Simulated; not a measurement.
# GeN₂H+ (quintet): one geometry, many settings

What do other methods and options give for GeN₂H+ (quintet) at this geometry, and how long do they take?

Computed with an electronic-structure code, Gaussian basis. Level: the settings change from run to run.

36 further runs of the same task are left out: 5 for a known fault of the program, 14 that didn't finish, 17 set aside as unsound or not needed.

## Step 1: What is computed

The geometry is a PBE0/def2-TZVP stationary point (not a proven minimum) of the parent state, kept for this charge and spin. No spin-orbit coupling is included. The filled d shell of Ge may be among the frozen orbitals whatever the setting's name suggests; the logs give the count.

4 atoms, charge 1, spin multiplicity 5.

Atoms are counted from 1 here; the program's logs count them from 0.

Bond lengths: Ge1–N2 1.956 Å, N2–N3 1.244 Å, N2–H4 1.030 Å. Angles: Ge1–N2–N3 132.1°, Ge1–N2–H4 113.3°, N3–N2–H4 114.6°.

## Step 2: CASSCF(6,5)/STO-3G

in.yaml reads:

```yaml
crystal:
  periodic: [false, false, false]
  atoms:
    - {symbol: Ge, position_ang: [0.000000, -0.021938, 0.687166]}
    - {symbol: N, position_ang: [0.000000, 0.374628, -1.228580]}
    - {symbol: N, position_ang: [0.000000, -0.360400, -2.231759]}
    - {symbol: H, position_ang: [0.000000, 1.383317, -1.436414]}
basis:
  gaussian: {orbitals: STO-3G}
total_charge: 1
magnetization: {spin_polarized: false, initial_magnetization: 4}
correlation: {active_space: {window: {electrons: 6, orbitals: 5}}}
accuracy: high
scf: {lower_state_search: full}
```

On the command line:

```sh
> dft run in.yaml --threads 1 --pin off --events-out ev --progress --plain --max-ram 2393MiB
```

What it wrote:

```text
Functional definition: HF
  name "HF"
  cite "Fock, Z. Phys. 61, 126 (1930) doi:10.1007/BF01340294"
  parent pbe
  exchange = exact_x
  correlation = 0
426 factors; integrals over basis functions are off by at most 4.7e-9 eV
mean field evaluation 1: about -58757.0423 eV, gradient 1.9e1 eV
mean field evaluation 2: about -58757.1705 eV, gradient 1.9e1 eV
mean field evaluation 4: about -58760.6176 eV, gradient 4.0e0 eV
mean field evaluation 8: about -58760.9766 eV, gradient 1.5e0 eV
mean field evaluation 16: about -58761.5491 eV, gradient 4.4e-5 eV
mean field evaluation 32: about -58760.0567 eV, gradient 1.6e-1 eV
mean field evaluation 64: about -58759.7312 eV, gradient 5.3e-2 eV
mean field evaluation 96: about -58678.1979 eV, gradient 8.6e1 eV
mean field evaluation 128: about -58666.7391 eV, gradient 7.7e1 eV
mean field evaluation 160: about -58684.7004 eV, gradient 4.8e1 eV
mean field evaluation 192: about -58685.0988 eV, gradient 4.7e1 eV
mean field evaluation 224: about -58704.2934 eV, gradient 7.7e1 eV
mean field evaluation 256: about -58760.5819 eV, gradient 4.4e0 eV
mean field -58761.54908150 eV, -2159.4470987368 hartree, gradient 1.7e-8 eV, S^2 6.000000; 12 other end points of the search recorded, 0 dependent functions left out
reference -58761.54908150 eV, -2159.4470987368 hartree; 25, 21 occupied and 4, 8 virtual orbitals, 426 factors
state -58761.54908150 eV, -2159.4470987368 hartree
Total energy: -58761.54908150 eV, -2159.4470987368 hartree
```

Run time: 4.1 s. Hardware: 1 thread of Arm Neoverse N1, shared host.

From the report: 5 determinants; active occupations 2.00, 1.00, 1.00, 1.00, 1.00. With so small a space the active step adds no correlation: the energy is the mean field's.

## Step 3: NEVPT4(SD)(4,6)/STO-3G

in.yaml: that of step 2 with these lines changed.

```diff
@@ -11,4 +11,2 @@
 magnetization: {spin_polarized: false, initial_magnetization: 4}
-correlation: {active_space: {window: {electrons: 6, orbitals: 5}}}
-accuracy: high
-scf: {lower_state_search: full}
+correlation: {method: fic_nevpt4_sd, electrons: outside_noble_gas, active_space: {window: {electrons: 4, orbitals: 6}, states: [{multiplicity: 5, weights: [1, 1, 1, 1]}], root: 0}}
```

The command is unchanged.

What it wrote, cut to the lines that bear on the results:

```text
Functional definition: HF
  name "HF"
  cite "Fock, Z. Phys. 61, 126 (1930) doi:10.1007/BF01340294"
  parent pbe
[...]
414 factors; integrals over basis functions are off by at most 3.6e-8 eV
[...]
mean field -58761.54908146 eV, -2159.4470987352 hartree, gradient 2.6e-6 eV, S^2 6.000000; 7 other end points of the search recorded, 0 dependent functions left out
reference -58761.54908146 eV, -2159.4470987352 hartree; 25, 21 occupied and 4, 8 virtual orbitals, 414 factors
state -58761.16824510 eV, -2159.4331032570 hartree
state -58758.83227714 eV, -2159.3472580179 hartree
state -58758.43547090 eV, -2159.3326756574 hartree
state -58757.75106561 eV, -2159.3075242270 hartree
state -58761.16824510 eV, -2159.4331032570 hartree; corrected -58765.49520958 eV, -2159.5921162688 hartree
state -58758.83227714 eV, -2159.3472580179 hartree; corrected -58762.53917042 eV, -2159.4834838333 hartree
state -58758.43547090 eV, -2159.3326756574 hartree; corrected -58762.44705305 eV, -2159.4800985824 hartree
state -58757.75106561 eV, -2159.3075242270 hartree; corrected -58762.00381596 eV, -2159.4638099197 hartree
Total energy: -58765.49520958 eV, -2159.5921162688 hartree
```

Run time: 3.7 s. Hardware: 1 thread of Arm Neoverse N1, shared host.

From the report: 8 determinants; active occupations (of the averaged states) 1.00, 0.75, 0.75, 0.75, 0.74, 0.01.

## Step 4: CCSD/STO-3G

in.yaml: that of step 3 with these lines changed.

```diff
@@ -11,2 +11,4 @@
 magnetization: {spin_polarized: false, initial_magnetization: 4}
-correlation: {method: fic_nevpt4_sd, electrons: outside_noble_gas, active_space: {window: {electrons: 4, orbitals: 6}, states: [{multiplicity: 5, weights: [1, 1, 1, 1]}], root: 0}}
+hamiltonian: {xc: {name: PBE0}}
+correlation: {method: ccsd, electrons: all}
+scf: {lower_state_search: off}
```

Launched as before.

What it wrote, cut to the lines that bear on the results:

```text
Functional definition: PBE0
  name "PBE0"
  cite "Adamo & Barone, J. Chem. Phys. 110, 6158 (1999) doi:10.1063/1.478522"
  cite "Perdew, Burke & Ernzerhof, Phys. Rev. Lett. 77, 3865 (1996) doi:10.1103/PhysRevLett.77.3865"
  parent pbe
[...]
328 factors; integrals over basis functions are off by at most 3.2e-5 eV
[...]
mean field -58801.29460996 eV, -2160.9077199670 hartree, gradient 1.3e-6 eV, S^2 6.000000; 0 other end points of the search recorded, 0 dependent functions left out
reference -58759.92592266 eV, -2159.3874487494 hartree; 25, 21 occupied and 4, 8 virtual orbitals, 328 factors
second order -3.81509942 eV of doubles, -0.72587881 eV of singles
cycle   1  -4.81522662 eV  change   -6.0e-1 eV  update   1.2e-1
[...]
cycle  13  -5.72157185 eV  change   -2.8e-5 eV  update   3.0e-5
WARN: these amplitudes may be one of several solutions (largest doubles amplitude 0.13, level shift 1.81 eV)
Total energy: -58765.64749451 eV, -2159.5977126366 hartree
Checks for a lower state left out: stability, starts, cluster_reference, orbital_swaps, neighbouring_geometries, increment
```

It took 3 s on 1 thread of Arm Neoverse N1, shared host.

From the report: correlation -5.7216 eV; T1 0.055; largest double amplitude 0.13. The orbitals are Kohn-Sham ones, so correlation energy and T1 don't compare with those on Hartree-Fock orbitals. The report flags that the cluster equations may have other roots.

## Step 5: CASCI(4,5)/STO-3G

in.yaml: that of step 4 with these lines changed.

```diff
@@ -11,4 +11,4 @@
 magnetization: {spin_polarized: false, initial_magnetization: 4}
-hamiltonian: {xc: {name: PBE0}}
-correlation: {method: ccsd, electrons: all}
-scf: {lower_state_search: off}
+correlation: {active_space: {window: {electrons: 4, orbitals: 5}, fixed_orbitals: true, states: [{multiplicity: 5, weights: [1, 1]}]}}
+accuracy: high
+output: {forces: true}
```

Same command.

What it wrote, cut to the lines that bear on the results:

```text
Functional definition: HF
  name "HF"
  cite "Fock, Z. Phys. 61, 126 (1930) doi:10.1007/BF01340294"
  parent pbe
[...]
426 factors; integrals over basis functions are off by at most 4.7e-9 eV
[...]
mean field -58761.54908150 eV, -2159.4470987368 hartree, gradient 1.7e-8 eV, S^2 6.000000; 7 other end points of the search recorded, 0 dependent functions left out
reference -58761.54908150 eV, -2159.4470987368 hartree; 25, 21 occupied and 4, 8 virtual orbitals, 426 factors
state -58761.54908150 eV, -2159.4470987368 hartree
state -58758.04722596 eV, -2159.3184079190 hartree
[...]
Total energy: -58759.79815373 eV, -2159.3827533279 hartree
Atom 0 at     0.000000    -0.021938     0.687166 Å, force     0.000000    -0.149432    -0.999459 eV/Å
Atom 1 at     0.000000     0.374628    -1.228580 Å, force     0.000000     1.229815     3.810570 eV/Å
Atom 2 at     0.000000    -0.360400    -2.231759 Å, force    -0.000000    -2.064860    -2.305264 eV/Å
Atom 3 at     0.000000     1.383317    -1.436414 Å, force    -0.000000     0.984478    -0.505847 eV/Å
Dipole moment:    -0.000000     0.310571    -0.306909 e Å
```

Wall time 2.5 s (1 thread of Arm Neoverse N1, shared host).

From the report: 2 determinants; active occupations (of the averaged states) 1.00, 1.00, 1.00, 0.50, 0.50.

## Step 6: MP2 on ROHF/cc-pVDZ

in.yaml reads:

```yaml
crystal:
  periodic: [false, false, false]
  atoms:
    - {symbol: Ge, position_ang: [0.000000, -0.021938, 0.687166]}
    - {symbol: N, position_ang: [0.000000, 0.374628, -1.228580]}
    - {symbol: N, position_ang: [0.000000, -0.360400, -2.231759]}
    - {symbol: H, position_ang: [0.000000, 1.383317, -1.436414]}
basis:
  gaussian: {orbitals: cc-pVDZ}
total_charge: 1
magnetization: {spin_polarized: false, initial_magnetization: 4}
correlation: {method: mp2, electrons: valence}
```

Same command.

What it wrote, cut to the lines that bear on the results:

```text
Functional definition: HF
  name "HF"
  cite "Fock, Z. Phys. 61, 126 (1930) doi:10.1007/BF01340294"
  parent pbe
[...]
645 factors; integrals over basis functions are off by at most 1.4e-3 eV
[...]
mean field -59439.60723535 eV, -2184.3652762864 hartree, gradient 1.1e-6 eV, S^2 6.000000; 11 other end points of the search recorded, 0 dependent functions left out
[...]
11 core orbitals not correlated: weight in the atoms' cores, before any rotation towards them, 1.000 or more for the frozen orbitals, at most 0.000 for the correlated occupied ones
reference -59439.60723535 eV, -2184.3652762864 hartree; 14, 10 occupied and 35, 39 virtual orbitals, 645 factors
second order -9.12133162 eV of doubles, -0.14054849 eV of singles
Total energy: -59448.86911546 eV, -2184.7056441025 hartree
```

Run time: 26 s. Hardware: 1 thread of Arm Neoverse N1, shared host.

## Step 7: BCCD on ROHF/def2-SVP

in.yaml: that of step 6 with these lines changed.

```diff
@@ -8,5 +8,6 @@
 basis:
-  gaussian: {orbitals: cc-pVDZ}
+  gaussian: {orbitals: def2-SVP}
 total_charge: 1
 magnetization: {spin_polarized: false, initial_magnetization: 4}
-correlation: {method: mp2, electrons: valence}
+correlation: {method: bccd, electrons: outside_noble_gas}
+output: {forces: true}
```

Launched as before.

What it wrote, cut to the lines that bear on the results:

```text
Functional definition: HF
  name "HF"
  cite "Fock, Z. Phys. 61, 126 (1930) doi:10.1007/BF01340294"
  parent pbe
[...]
650 factors; integrals over basis functions are off by at most 1.4e-3 eV
[...]
mean field -59430.57444565 eV, -2184.0333273874 hartree, gradient 1.5e-6 eV, S^2 6.000000; 14 other end points of the search recorded, 0 dependent functions left out
[...]
determinant -59430.57444565 eV, -2184.0333273874 hartree, with singles and doubles -59440.14441005 eV, -2184.3850170925 hartree
determinant -59429.70342765 eV, -2184.0013180662 hartree, with singles and doubles -59438.42766166 eV, -2184.3219277525 hartree
determinant -59429.36524453 eV, -2183.9888900659 hartree, with singles and doubles -59438.73742363 eV, -2184.3333112950 hartree
determinant -59429.33754864 eV, -2183.9878722606 hartree, with singles and doubles -59438.02539032 eV, -2184.3071445537 hartree
[...]
16 core orbitals not correlated: weight in the atoms' cores, before any rotation towards them, 0.998 or more for the frozen orbitals, at most 0.001 for the correlated occupied ones
reference -59430.57444565 eV, -2184.0333273874 hartree; 9, 5 occupied and 40, 44 virtual orbitals, 650 factors
second order -8.72837343 eV of doubles, -0.11834536 eV of singles
cycle   1  -9.55560505 eV  change    1.4e-2 eV  update   2.5e-2
[...]
cycle  17  -9.56975891 eV  change    5.1e-7 eV  update   9.4e-7
[...]
Total energy: -59440.14420456 eV, -2184.3850095406 hartree
Atom 0 at     0.000000    -0.021938     0.687166 Å, force     0.000000    -0.081673    -0.780822 eV/Å
Atom 1 at     0.000000     0.374628    -1.228580 Å, force    -0.000000    -0.794960     0.320529 eV/Å
Atom 2 at     0.000000    -0.360400    -2.231759 Å, force    -0.000000     0.254778     0.754269 eV/Å
Atom 3 at     0.000000     1.383317    -1.436414 Å, force     0.000000     0.621854    -0.293977 eV/Å
Dipole moment:    -0.000000     0.365596    -0.089333 e Å
```

Run time: 78 s. Hardware: 1 thread of Arm Neoverse N1, shared host; peak memory 0.31 GiB.

From the report: correlation -9.5698 eV; largest double amplitude 0.09.

## Step 8: BCCD on UHF/cc-pVDZ

in.yaml: that of step 7 with these lines changed.

```diff
@@ -8,5 +8,5 @@
 basis:
-  gaussian: {orbitals: def2-SVP}
+  gaussian: {orbitals: cc-pVDZ}
 total_charge: 1
-magnetization: {spin_polarized: false, initial_magnetization: 4}
+magnetization: {spin_polarized: true, initial_magnetization: 4}
 correlation: {method: bccd, electrons: outside_noble_gas}
```

The command is unchanged.

What it wrote, cut to the lines that bear on the results:

```text
Functional definition: HF
  name "HF"
  cite "Fock, Z. Phys. 61, 126 (1930) doi:10.1007/BF01340294"
  parent pbe
[...]
645 factors; integrals over basis functions are off by at most 1.4e-3 eV
[...]
mean field -59440.19296491 eV, -2184.3868014507 hartree, gradient 2.5e-6 eV, S^2 6.305818; 15 other end points of the search recorded, 0 dependent functions left out
determinant -59440.19296491 eV, -2184.3868014507 hartree, with singles and doubles -59449.22788792 eV, -2184.7188287471 hartree
determinant -59439.19250266 eV, -2184.3500351409 hartree, with singles and doubles -59447.50768445 eV, -2184.6556124355 hartree
determinant -59438.83175134 eV, -2184.3367777746 hartree, with singles and doubles -59447.09523502 eV, -2184.6404551987 hartree
determinant -59438.66840718 eV, -2184.3307749873 hartree, with singles and doubles -59447.83697118 eV, -2184.6677134997 hartree
[...]
16 core orbitals not correlated: weight in the atoms' cores, before any rotation towards them, 0.997 or more for the frozen orbitals, at most 0.002 for the correlated occupied ones
reference -59440.19296491 eV, -2184.3868014507 hartree; 9, 5 occupied and 35, 39 virtual orbitals, 645 factors
second order -7.84692806 eV of doubles, -0.00000000 eV of singles
cycle   1  -8.99716035 eV  change    3.8e-2 eV  update   2.8e-2
[...]
cycle  17  -9.00428208 eV  change   -4.6e-7 eV  update   1.1e-6
[...]
Total energy: -59449.19724700 eV, -2184.7177027139 hartree
Atom 0 at     0.000000    -0.021938     0.687166 Å, force    -0.000000    -0.136719    -0.555708 eV/Å
Atom 1 at     0.000000     0.374628    -1.228580 Å, force     0.000000    -0.490962     0.600749 eV/Å
Atom 2 at     0.000000    -0.360400    -2.231759 Å, force    -0.000000    -0.083063     0.287461 eV/Å
Atom 3 at     0.000000     1.383317    -1.436414 Å, force    -0.000000     0.710744    -0.332502 eV/Å
Dipole moment:     0.000000     0.357277    -0.118525 e Å
```

Wall time 65 s (1 thread of Arm Neoverse N1, shared host); peak memory 0.26 GiB.

From the report: ⟨S²⟩ of the determinant 6.306 (pure quintet: 6.00); correlation -9.0043 eV; largest double amplitude 0.09.

## Step 9: CCSDT on ROHF/6-31G

in.yaml: that of step 8 with these lines changed.

```diff
@@ -8,6 +8,5 @@
 basis:
-  gaussian: {orbitals: cc-pVDZ}
+  gaussian: {orbitals: 6-31G}
 total_charge: 1
-magnetization: {spin_polarized: true, initial_magnetization: 4}
-correlation: {method: bccd, electrons: outside_noble_gas}
-output: {forces: true}
+magnetization: {spin_polarized: false, initial_magnetization: 4}
+correlation: {method: ccsdt, electrons: outside_noble_gas}
```

Launched as before.

What it wrote, cut to the lines that bear on the results:

```text
Functional definition: HF
  name "HF"
  cite "Fock, Z. Phys. 61, 126 (1930) doi:10.1007/BF01340294"
  parent pbe
[...]
932 factors; integrals over basis functions are off by at most 1.3e-7 eV
[...]
mean field -59429.90390286 eV, -2184.0086853946 hartree, gradient 1.1e-6 eV, S^2 6.000000; 15 other end points of the search recorded, 0 dependent functions left out
[...]
determinant -59429.90390286 eV, -2184.0086853946 hartree, with singles and doubles -59436.35453731 eV, -2184.2457418382 hartree
determinant -59429.10943590 eV, -2183.9794892721 hartree, with singles and doubles -59434.22700347 eV, -2184.1675564116 hartree
determinant -59428.92606608 eV, -2183.9727505554 hartree, with singles and doubles -59434.99178013 eV, -2184.1956614355 hartree
determinant -59428.80293551 eV, -2183.9682255905 hartree, with singles and doubles -59435.44684433 eV, -2184.2123847363 hartree
determinant -59428.77194612 eV, -2183.9670867515 hartree, with singles and doubles -59433.84428700 eV, -2184.1534918408 hartree
determinant -59428.33713097 eV, -2183.9511075896 hartree, with singles and doubles -59434.22891543 eV, -2184.1676266749 hartree
determinant -59428.31827698 eV, -2183.9504147182 hartree, with singles and doubles -59434.25316887 eV, -2184.1685179723 hartree
determinant -59427.39896064 eV, -2183.9166304659 hartree, with singles and doubles -59433.25213168 eV, -2184.1317305340 hartree
16 core orbitals not correlated: weight in the atoms' cores, before any rotation towards them, 0.994 or more for the frozen orbitals, at most 0.003 for the correlated occupied ones
reference -59429.90390286 eV, -2184.0086853946 hartree; 9, 5 occupied and 24, 28 virtual orbitals, 932 factors
second order -5.84598146 eV of doubles, -0.07384163 eV of singles
cycle   1  -5.91877889 eV  change    4.8e-3 eV  update   1.1e-1
[...]
cycle  27  -6.72326628 eV  change   -5.3e-7 eV  update   6.2e-7
Total energy: -59436.62716915 eV, -2184.2557608733 hartree
```

Wall time 71 s (1 thread of Arm Neoverse N1, shared host).

From the report: correlation -6.7233 eV; T1 0.048; largest double amplitude 0.13.

## Step 10: CCSD(T) on UHF/cc-pVDZ

in.yaml: that of step 9 with these lines changed.

```diff
@@ -8,5 +8,7 @@
 basis:
-  gaussian: {orbitals: 6-31G}
+  gaussian: {orbitals: cc-pVDZ}
 total_charge: 1
-magnetization: {spin_polarized: false, initial_magnetization: 4}
-correlation: {method: ccsdt, electrons: outside_noble_gas}
+magnetization: {spin_polarized: true, initial_magnetization: 4}
+correlation: {method: ccsd_t, electrons: valence}
+scf: {omitted_lower_state_checks: [cluster_reference]}
+output: {forces: true}
```

Same command.

What it wrote, cut to the lines that bear on the results:

```text
Functional definition: HF
  name "HF"
  cite "Fock, Z. Phys. 61, 126 (1930) doi:10.1007/BF01340294"
  parent pbe
[...]
645 factors; integrals over basis functions are off by at most 1.4e-3 eV
[...]
mean field -59440.19296491 eV, -2184.3868014507 hartree, gradient 2.5e-6 eV, S^2 6.305818; 12 other end points of the search recorded, 0 dependent functions left out
11 core orbitals not correlated: weight in the atoms' cores, before any rotation towards them, 1.000 or more for the frozen orbitals, at most 0.000 for the correlated occupied ones
reference -59440.19296491 eV, -2184.3868014507 hartree; 14, 10 occupied and 35, 39 virtual orbitals, 645 factors
second order -8.25048201 eV of doubles, -0.00000000 eV of singles
cycle   1  -8.66762676 eV  change   -4.2e-1 eV  update   1.1e-1
[...]
cycle  16  -9.45684294 eV  change    2.2e-6 eV  update   1.7e-6
perturbative correction -0.37387428 eV, -0.0137396264 hartree
[...]
Total energy: -59450.02368214 eV, -2184.7480736451 hartree
Atom 0 at     0.000000    -0.021938     0.687166 Å, force     0.000000    -0.113756    -0.551136 eV/Å
Atom 1 at     0.000000     0.374628    -1.228580 Å, force    -0.000000    -0.291559     1.011902 eV/Å
Atom 2 at     0.000000    -0.360400    -2.231759 Å, force    -0.000000    -0.409389    -0.154641 eV/Å
Atom 3 at     0.000000     1.383317    -1.436414 Å, force     0.000000     0.814705    -0.306126 eV/Å
Dipole moment:     0.000000     0.354111    -0.126416 e Å
Checks for a lower state left out: cluster_reference
```

Run time: 54 s. Hardware: 1 thread of Arm Neoverse N1, shared host; peak memory 0.28 GiB.

From the report: ⟨S²⟩ of the determinant 6.306 (pure quintet: 6.00); correlation -9.8307 eV; T1 0.039; largest double amplitude 0.11.

## Step 11: All runs side by side

 † marks a result that the program doubts.

| level | correlated | functions | energy (eV) | time |
| --- | --- | --- | --- | --- |
| CASSCF(6,5)/STO-3G |  | 29 | -58761.5491 | 4.1 s |
| NEVPT4(SD)(4,6)/STO-3G (lowest root of an average) | outside noble gas | 29 | -58765.4952 | 3.7 s |
| CCSD/STO-3G (on PBE0 orbitals) † | all | 29 | -58765.6475 | 3 s |
| CASCI(4,5)/STO-3G (mean of several states) |  | 29 | -58759.7982 | 2.5 s |
| MP2 on ROHF/cc-pVDZ | valence | 60 | -59448.8691 | 26 s |
| BCCD on ROHF/def2-SVP | outside noble gas | 65 | -59440.1442 | 78 s |
| BCCD on UHF/cc-pVDZ | outside noble gas | 60 | -59449.1972 | 65 s |
| CCSDT on ROHF/6-31G | outside noble gas | 49 | -59436.6272 | 71 s |
| CCSD(T) on UHF/cc-pVDZ | valence | 60 | -59450.0237 | 54 s |

## Step 12: Summary of results

| quantity | value |
| --- | --- |
| runs | 9 |
| quickest | CASCI(4,5)/STO-3G (mean of several states), 2.5 s |
| slowest | BCCD on ROHF/def2-SVP, 78 s |

Total energies in different bases, with other cores or another treatment of relativity can't be set against each other. BCCD on ROHF/def2-SVP took 31 times as long as CASCI(4,5)/STO-3G (mean of several states); the jobs differ in more than the method.
